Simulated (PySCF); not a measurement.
# 1,6-hexanediol (C₆H₁₄O₂): geometry, NMR shifts, electronic excitations and core binding energies

Wanted: the NMR shifts, electronic excitations and core binding energies of 1,6-hexanediol (C₆H₁₄O₂) (`OCCCCCCO`), by calculation.

Programs: PySCF 2.14.0, with density-fitted response routines of our own. Each step states its level of theory. These are calculated values for one molecule in the gas phase, unless marked as measured. Atoms are numbered from 0 throughout.

### Step 1. The starting structure

22 atoms, charge 0, multiplicity 1; geometry from: GFN2-xTB.

Bonds of the start (Å): O0–C1 1.41, C1–C2 1.53, C2–C3 1.53, C3–C4 1.53, C4–C5 1.53, C5–C6 1.53, C6–O7 1.41, O0–H8 0.96, C1–H9 1.10, C1–H10 1.09, C2–H11 1.09, C2–H12 1.09, C3–H13 1.09, C3–H14 1.09, C4–H15 1.09, C4–H16 1.09, C5–H17 1.09, C5–H18 1.09, C6–H19 1.10, C6–H20 1.09, O7–H21 0.96.

### Step 2. Geometry optimisation at PBE0-D3(BJ)/def2-SVP

What the job is given:

```
{"job": {"xc": "PBE0", "basis": "def2-SVP", "d3": "d3bj", "grid": 1, "kind": "geom"}, "charge": 0, "multiplicity": 1}
O      4.300367    -0.483567     0.486557
C      3.173287     0.292937     0.157367
C      1.860070    -0.479443     0.294088
C      0.651847     0.398901    -0.017551
C     -0.662893    -0.365362     0.121633
C     -1.865426     0.509011    -0.221626
C     -3.183132    -0.255010    -0.085533
O     -4.310334     0.546380    -0.348279
H      4.310471    -1.267742    -0.073758
H      3.265209     0.689093    -0.865785
H      3.188813     1.135119     0.853294
H      1.785501    -0.868049     1.311864
H      1.874157    -1.334353    -0.389277
H      0.643800     1.255791     0.659226
H      0.741438     0.783039    -1.036623
H     -0.761356    -0.730689     1.145730
H     -0.649979    -1.235399    -0.539369
H     -1.767015     0.874789    -1.248428
H     -1.893700     1.377229     0.439645
H     -3.172290    -1.131692    -0.750691
H     -3.310073    -0.606672     0.941044
H     -4.229175     0.915076    -1.235162
```

**Question.** This job is followed by: GIAO PBE0/pcSseg-1 NMR shielding, non-relativistic, gas phase; TDDFT wB97X-D/def2-SVPD, vertical, gas phase, core orbitals frozen in the response; GIAO KT3/pcSseg-1 NMR shielding, non-relativistic, gas phase; delta-SCF UKS SCAN, pcX-2 on the ionised atom, pcseg-1 elsewhere, spin-free X2C. Predict these results of the whole session: point group; rotational constants (main isotopes); 13C shifts against TMS (PBE0/pcSseg-1, means over atoms taken as alike); 1H shifts against TMS (PBE0/pcSseg-1, means over atoms taken as alike); 17O shifts against H2O (PBE0/pcSseg-1, means over atoms taken as alike); lowest singlet (wB97X-D/def2-SVPD); brightest single state of those computed; lowest triplet; vertical ionisation energy (ΔSCF); C1s binding energies, SCAN/pcX-2; O1s binding energies, SCAN/pcX-2; range of the shift of O0.

**Answer**, as computed:

```
                                                               quantity                               value
                                                            point group                                  C2
                                   rotational constants (main isotopes)               12.01, 0.48, 0.47 GHz
13C shifts against TMS (PBE0/pcSseg-1, means over atoms taken as alike)                66.5, 39.4, 28.7 ppm
 1H shifts against TMS (PBE0/pcSseg-1, means over atoms taken as alike)         3.53, 1.30, 0.98, -0.38 ppm
17O shifts against H2O (PBE0/pcSseg-1, means over atoms taken as alike)                            43.0 ppm
                                     lowest singlet (wB97X-D/def2-SVPD)         7.29 eV (170 nm), f = 0.001
                               brightest single state of those computed         state 4, 8.49 eV, f = 0.049
                                                         lowest triplet                             7.05 eV
                                      vertical ionisation energy (ΔSCF)                            10.06 eV
                                       C1s binding energies, SCAN/pcX-2  C1 292.08, C3 290.66, C2 290.59 eV
                                       O1s binding energies, SCAN/pcX-2                        O0 538.72 eV
                                               range of the shift of O0                    43.0 to 52.8 ppm
```

What this shows: Relaxing lowered the energy by 0.059 eV in 3 steps; the close pair that moved most is C4–H15, from 1.092 to 1.105 Å. C1, C6 (mean) (sp3 CH2 bonded to O) lies farthest downfield among carbon, at 66.5 ppm; pulled downfield by the heteroatom. The most deshielded hydrogen is H9, H10, H19, H20 (mean) (hydrogen on an sp3 CH2 bonded to O), at 3.53 ppm: its carbon carries O, an electronegative neighbour. The lowest singlet, at 7.29 eV, is HOMO−1→LUMO+1 0.42, HOMO→LUMO 0.39 and is dark; of the 10 states computed, the strongest absorption comes from state 4 at 8.49 eV (the last state computed is bright too, and its partners may lie past the list). The lowest triplet lies 0.24 eV below the lowest singlet (triplets in Tamm-Dancoff, singlets in full TDDFT). ΔSCF puts the ionisation energy at 10.06 eV, 0.32 eV above −ε(HOMO). The dipole moment, 2.25 D, compares with 2.50 D measured (one conformer here). The C1s levels kept as sound span 1.49 eV, from C2 (sp3 CH2) up to C1 (sp3 CH2 bonded to O). In ppm, O0 (with its like atoms) moves most: its shift spreads over 9.8 ppm, from 43.0 (PBE0/pcSseg-1) to 52.8 (KT3/pcSseg-1).

**Sources of the measured values.**

From Muller, Mokrushina, Arlt, J. Chem. Eng. Data 57 (2012) 1231, supporting information: dipole moment (phase not stated) 2.5 D.

Time and hardware: 5 timed runs behind this (inputs of 22 atoms) took 48 s to 5.3 min of wall time each (median 80 s), on one thread (processor not recorded). For example: PBE0/pcSseg-1 NMR shielding, 48 s; KT3/pcSseg-1 NMR shielding, 69 s; PBE0-D3(BJ)/def2-SVP geometry optimisation, 80 s; TDDFT wB97X-D/def2-SVPD, 5.3 min. This isn't a like-for-like benchmark.
